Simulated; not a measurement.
# Cl: ab initio molecular dynamics, part 2 of 2

The task, for Cl: run short molecular dynamics at set temperatures.

DFT PBE+D3(BJ), scalar-relativistic, plane waves, PAW.

### Step 7. The last frame on a finer mesh

Contents of input.yaml:

```yaml
crystal:
  lattice:
    - [-6.3623840119, -4.5678654445, 0.0]
    - [6.3623840119, -4.5678654445, 0.0]
    - [0.0, 0.0, 8.4220019132]
  atoms:
    - { symbol: Cl, position: [0.9499218744, 0.8911485308, 0.1221962676] }
    - { symbol: Cl, position: [0.470697391, 0.9154316719, 0.083844816] }
    - { symbol: Cl, position: [0.0687314168, 0.5000597037, 0.0397635646] }
    - { symbol: Cl, position: [0.4667187867, 0.4978617639, 0.141067703] }
    - { symbol: Cl, position: [0.230019751, 0.345444969, 0.4020499756] }
    - { symbol: Cl, position: [0.7758398578, 0.0970662734, 0.4334313062] }
    - { symbol: Cl, position: [0.280865782, 0.9123662299, 0.382440239] }
    - { symbol: Cl, position: [0.7165245522, 0.6145018669, 0.3838303988] }
    - { symbol: Cl, position: [0.4454135021, 0.4713962313, 0.8793772188] }
    - { symbol: Cl, position: [0.0133025592, 0.6003744534, 0.8385652629] }
    - { symbol: Cl, position: [0.6316596948, 0.123477383, 0.9463187955] }
    - { symbol: Cl, position: [0.0390740104, 0.0281647525, 0.9246570574] }
    - { symbol: Cl, position: [0.2076249914, 0.3018582508, 0.6366988357] }
    - { symbol: Cl, position: [0.7461736445, 0.281479065, 0.5992351755] }
    - { symbol: Cl, position: [0.2770572465, 0.7356787844, 0.5675578573] }
    - { symbol: Cl, position: [0.6803749393, 0.68369007, 0.6189655261] }
basis:
  ecutwfc: 420
kpoints:
  mp_grid: { grid: [4, 4, 4] }
hamiltonian:
  xc: pbe
  dispersion: d3bj
scf:
  occupations: { method: fermi_dirac, width: 0.1551 }
output:
  forces: true
  stress: true
  eigenvalues: true
  populations: true
```

On the command line:

```sh
dft run input.yaml --threads 4 --pin off --max-ram 5120MiB --backend cpu --events-out ev --progress --plain --runs-dir out
```

Output:

```text
Warning: RAYON_NUM_THREADS=4 ignored (pool sized by the plan → 4); use --threads N
band count auto-derived: 74 (N_el = 112.0; filled up to band 56; 72 by the electrons, moments and atoms)
Engine: dft, x86_64-unknown-linux-gnu
Pseudopotentials: kind: paw
Pseudopotential: Cl, paw, valence charge 7, recommended cutoff 420 eV (normal), Cl.paw
Functional definition: PBE
  parameter kappa = 0.804
  parameter beta = 0.06672455060314922
  exchange = pbe_x(kappa = kappa, mu = beta*pi^2/3)
  correlation = pbe_c(beta = beta)
Crystal: 16 atoms, lattice volume = 489.529 Å³
Basis set: ecut = 420 eV, 9543 PW (Γ), exchange–correlation on 108×108×120 points (8 copies of the dense FFT grid, shifted against one another)
Bands: 74, of which v1, the nominal top of the filled ones, is band 56 counted from 1 (55 counted from 0)
Symmetry: 1 space group operations
Space group: P1 (ITA 1), of the structure as read, at distance tolerance 7.9e-5 Å
k-points: 36 of 64 (time reversal used)
Non-local potential: Cl, projectors of the file, l = 0: 2, l = 1: 2, l = 2: 2
PAW form: soft (Blöchl's): semilocal exchange-correlation on the pseudo side does not see the compensation charge
PAW one-centre angular grid: Cl, 110 points (default); XC on 64 Gauss nodes
Initial density: superposition of atomic densities (neutral atoms: chi_scale 0, normalization atom), corrected by the library's trained network
Initial wavefunctions: pseudopotential atomic-orbital guess
Functional: x = pbe(κ = 0.804, μ = 0.2195149727645171), c = pbe(β = 0.06672455060314922)
SCF iter   1: F=—  HF=-17272.419348 eV  |F-HF|=—  |Δ(HF+E_count)|=         —  Δρ=2.72e-3  dr2=7.93e-2  ethr=1.77e-3  ⟨swp⟩=6.2  Hψ=11688  notcnv=0  defer=137
preconditioner: auto → Resta (q_TF=auto, 2.134 Å⁻¹)  ε∞=3.4  [insulator: Δε(μ)=1.250 eV  Ē_g=11.487 eV  σ=0.155 eV  W_gap=0.96  n_scr=78 (ndim 8)  ℏωp=17.8 eV  f_vac=0.141  D(μ)=0.39/eV (n_scr^D=0)  ε∞_Penn≈3.4]
SCF iter   2: F=—  HF=-17272.396205 eV  |F-HF|=—  |Δ(HF+E_count)|=   2.31e-2  Δρ=1.22e-3  dr2=1.72e-2  ethr=7.08e-5  ⟨swp⟩=2.1  Hψ=4715  notcnv=0  defer=139
SCF iter   3: F=—  HF=-17272.390209 eV  |F-HF|=—  |Δ(HF+E_count)|=   6.00e-3  Δρ=4.04e-4  dr2=1.46e-3  ethr=1.53e-5  ⟨swp⟩=2.8  Hψ=4275  notcnv=0  defer=139
SCF iter   4: F=—  HF=-17272.390013 eV  |F-HF|=—  |Δ(HF+E_count)|=   1.96e-4  Δρ=2.11e-4  dr2=4.42e-4  ethr=1.30e-6  ⟨swp⟩=2.8  Hψ=4811  notcnv=0  defer=139
SCF iter   5: F=—  HF=-17272.389960 eV  |F-HF|=—  |Δ(HF+E_count)|=   5.33e-5  Δρ=7.31e-5  dr2=4.51e-5  ethr=3.95e-7  ⟨swp⟩=2.7  Hψ=4380  notcnv=0  defer=139
SCF iter   6: F=—  HF=-17272.389474 eV  |F-HF|=—  |Δ(HF+E_count)|=   4.85e-4  Δρ=2.75e-5  dr2=5.61e-6  ethr=4.03e-8  ⟨swp⟩=2.6  Hψ=4379  notcnv=0  defer=145
SCF iter   7: F=—  HF=-17272.389477 eV  |F-HF|=—  |Δ(HF+E_count)|=   2.69e-6  Δρ=9.17e-6  dr2=6.41e-7  ethr=5.00e-9  ⟨swp⟩=2.9  Hψ=4258  notcnv=0  defer=145
SCF iter   8: F=-17272.389477 eV  HF=-17272.389477 eV  |F-HF|=4.32e-8  |Δ(HF+E_count)|=   2.85e-7  Δρ=2.76e-6  dr2=6.90e-8  ethr=8.93e-11  ⟨swp⟩=15.6  Hψ=12924  notcnv=0
SCF 1 converged in 8 iterations: F = -17272.389477 eV  dr2 = 6.90e-8
SCF converged after 8 iterations
Free energy (F): -17272.389477 eV
Harris-Foulkes:  -17272.389477 eV  (|F-HF|=4.32e-8)
Internal energy: -17272.291965 eV  (E = F + TS)
E sigma→0 (E₀):  -17272.340721 eV
Entropy (-TS):   -0.097513 eV (-6.095 meV/atom)
Fermi energy:    1.029046 eV
--- Per-component energies (eV) ---
  E_band       = -632.540097
  E_kinetic    = 2554.556679
  E_local      = -4902.440682  (includes V_loc(G=0)·N_el)
  E_nonlocal   = 458.879392
  E_hartree    = 1565.625719
  E_xc         = -1698.277300
  E_vxc        = -1930.841194  (∫ρ·V_xc dr)
  E_paw        = -10542.773864  (= ΣΔE_a)
  E_vpaw       = 56.052657  (= ΣTr[D̂ρ^β])
  E_aug_tail   = 0.001472  (compensation charges beyond the density's cutoff)
  E_ewald      = -4705.617071
  E_disp       = -2.246309  (pairwise vdW)
  E_smearing   = -0.097513  (= −TS)
  E_closure    = 0.000000  (closes the sum)
  Σ components = -17272.389477   (vs F -17272.389477, Δ=0.00e0)
--- Forces (eV/Å), atoms counted from 1 ---
  atom   1  Cl     0.11029337     0.23477004     0.46128841
  atom   2  Cl     0.27006383    -0.85485424    -0.55654327
  atom   3  Cl    -0.08023313     0.27709470     0.65003527
  atom   4  Cl    -0.37651729     0.00623670    -1.53620403
  atom   5  Cl    -0.21490826     0.09783011    -0.33314461
  atom   6  Cl     0.72608401    -0.32159073     0.57104907
  atom   7  Cl    -0.60396756     0.49694354     0.86271994
  atom   8  Cl     0.58851515    -0.26721264     0.86846683
  atom   9  Cl     0.05720328    -0.13008709     1.61079985
  atom  10  Cl     0.21294007     0.09600426    -0.33533916
  atom  11  Cl    -0.18535337     0.76867619     0.30879451
  atom  12  Cl     0.06845286    -0.34664503    -0.48330554
  atom  13  Cl    -0.08862152    -0.01907622     0.06274780
  atom  14  Cl    -0.77320659     0.41808122    -0.64802692
  atom  15  Cl     0.93994625    -0.45776063    -0.58681175
  atom  16  Cl    -0.65064651     0.00154426    -0.91653231
  max |Σ_I F_I| component: 4.56e-5 eV/Å
--- Stress (GPa, compression-positive) ---
        0.572413       0.210034      -0.662471
        0.210035       0.326925       0.350116
       -0.662471       0.350116      -0.272271
  P = ⅓ Tr σ = 0.2090 GPa (2.090 kbar)
--- Band table (eV; the first three rows and the last of 36) ---
  k-point 0: bands = ["-16.7632", "-16.6570", "-16.5009", "-16.1726", "-15.8640", "-15.8268", "-15.7035", "-15.2297", "-13.2612", "-12.6954", "-12.5130", "-12.3281", "-12.2859", "-12.1884", "-12.0994", "-12.0271", "-5.7311", "-5.2502", "-5.1400", "-5.0036", "-4.8328", "-4.6961", "-4.3919", "-4.1035", "-3.6511", "-3.4197", "-3.4003", "-3.2724", "-3.2336", "-3.1423", "-2.9184", "-2.6370", "-2.4772", "-2.3971", "-2.3324", "-2.2749", "-2.1598", "-2.0323", "-1.9051", "-1.7828", "-1.2996", "-1.2101", "-1.0232", "-0.7631", "-0.5682", "-0.5555", "-0.4157", "-0.3067", "-0.2828", "-0.1804", "-0.1274", "-0.0519", "-0.0131", "0.0712", "0.1974", "0.4178", "1.4594", "2.2699", "2.3272", "2.4863", "2.7432", "2.8363", "3.0670", "3.4272", "6.5805", "7.3547", "8.2214", "8.3734", "8.5071", "8.6412", "8.8321", "8.9480", "9.2359", "9.2630"]
  k-point 1: bands = ["-16.7505", "-16.6648", "-16.5029", "-16.1683", "-15.8586", "-15.8310", "-15.7049", "-15.2646", "-13.1167", "-12.7062", "-12.4958", "-12.3903", "-12.3367", "-12.1912", "-12.1240", "-12.0316", "-5.5723", "-5.2525", "-5.1265", "-4.9497", "-4.8183", "-4.6600", "-4.3847", "-4.2538", "-3.6829", "-3.4871", "-3.3891", "-3.3731", "-3.2770", "-3.1543", "-2.9464", "-2.7184", "-2.4627", "-2.3967", "-2.3365", "-2.2647", "-2.1722", "-2.1052", "-2.0071", "-1.7945", "-1.1950", "-0.9359", "-0.8442", "-0.7286", "-0.5956", "-0.5459", "-0.3961", "-0.3359", "-0.2633", "-0.1957", "-0.1479", "-0.0526", "0.0057", "0.0740", "0.2028", "0.3922", "1.5655", "2.1671", "2.3093", "2.4647", "2.5963", "2.8252", "3.0948", "3.3834", "6.7503", "7.3238", "8.2551", "8.3446", "8.4251", "8.6472", "8.8028", "8.9626", "9.1830", "9.2587"]
  k-point 2: bands = ["-16.7343", "-16.6761", "-16.5049", "-16.1638", "-15.8535", "-15.8347", "-15.7062", "-15.2984", "-12.8763", "-12.7267", "-12.5933", "-12.4637", "-12.3706", "-12.2152", "-12.0974", "-12.0443", "-5.4723", "-5.0982", "-5.0394", "-4.9225", "-4.8776", "-4.5669", "-4.5138", "-4.3923", "-3.7243", "-3.6590", "-3.4526", "-3.3471", "-3.2927", "-3.1474", "-2.9391", "-2.7737", "-2.4518", "-2.4143", "-2.3472", "-2.3152", "-2.1513", "-2.1168", "-2.0345", "-1.8387", "-1.0414", "-0.8672", "-0.7700", "-0.6458", "-0.6033", "-0.4707", "-0.3571", "-0.3047", "-0.2396", "-0.2129", "-0.1791", "-0.0687", "0.0152", "0.0762", "0.2085", "0.3738", "1.6991", "2.0061", "2.3206", "2.4290", "2.4651", "2.8146", "3.0504", "3.3921", "7.0354", "7.1702", "8.2743", "8.3208", "8.3798", "8.5773", "8.7982", "9.0819", "9.1822", "9.3146"]
  k-point 35: bands = ["-16.7206", "-16.6694", "-16.5172", "-16.1437", "-15.8717", "-15.8528", "-15.7011", "-15.3119", "-12.8702", "-12.7127", "-12.5966", "-12.4591", "-12.3694", "-12.2035", "-12.1454", "-12.0040", "-5.4701", "-5.1342", "-5.0315", "-4.9341", "-4.8450", "-4.6681", "-4.5767", "-4.3713", "-3.5613", "-3.4196", "-3.2683", "-3.1939", "-3.0913", "-2.9961", "-2.9499", "-2.7775", "-2.7573", "-2.6022", "-2.4991", "-2.3590", "-2.3529", "-2.2824", "-2.2030", "-2.1451", "-0.9936", "-0.8399", "-0.7845", "-0.6259", "-0.5522", "-0.4761", "-0.4407", "-0.2788", "-0.1956", "-0.1340", "-0.1002", "-0.0620", "0.0939", "0.2014", "0.2679", "0.3598", "1.7052", "2.0151", "2.2971", "2.4066", "2.5115", "2.8249", "3.0916", "3.3788", "7.7964", "7.9256", "8.0862", "8.1779", "8.3888", "8.6522", "8.8594", "9.0767", "9.1318", "9.3223"]
--- Löwdin populations: 16 sites ---
  site symbol       q [e]
     0     Cl      6.9459
     1     Cl      6.9616
     2     Cl      6.9516
     3     Cl      6.9930
     4     Cl      6.9313
     5     Cl      6.9724
     6     Cl      6.9589
     7     Cl      6.9277
     8     Cl      7.0127
     9     Cl      6.9242
    10     Cl      6.9846
    11     Cl      6.9555
    12     Cl      6.9114
    13     Cl      6.9632
    14     Cl      6.9767
    15     Cl      6.9483
  spilling = 0.006079 (of n_electrons = 112.000000)
```

Wall time 25 s (4 threads of an x86-64 CPU, shared host).

The SCF converged, but the job hit its time limit in the analysis after it, so its record is incomplete and it isn't used below.

### Step 8. Results

What follows sums up all 2 parts.

| quantity | value |
| --- | --- |
| mean temperature, second half (1800 K run) | 996 K, spread 135 K |
| mean pressure, second half (1800 K run) | 1.1 GPa |
| mean potential energy above the perfect cell (1800 K run) | 114 meV/atom |
| mean square move, first to last frame (1800 K run) | Cl 1.19 Å² |
| largest change of the conserved energy (1800 K run) | 3.94 meV/atom |

In words: Over the second half of the 1800 K run the temperature averages 996 K, with a standard deviation of 135 K; without a thermostat part of the starting kinetic energy has gone into potential energy. The conserved energy moves by 3.94 meV/atom, 1.7 % of the kinetic energy at the starting temperature, which is small. Among the stored frames no atom gets farther than 1.9 Å from its first place (drift of the whole removed), against a shortest distance of 2.06 Å, so some atoms may be leaving their sites. The time step is on the long side for these atoms. Runs this short are not equilibrated, so the means are rough.
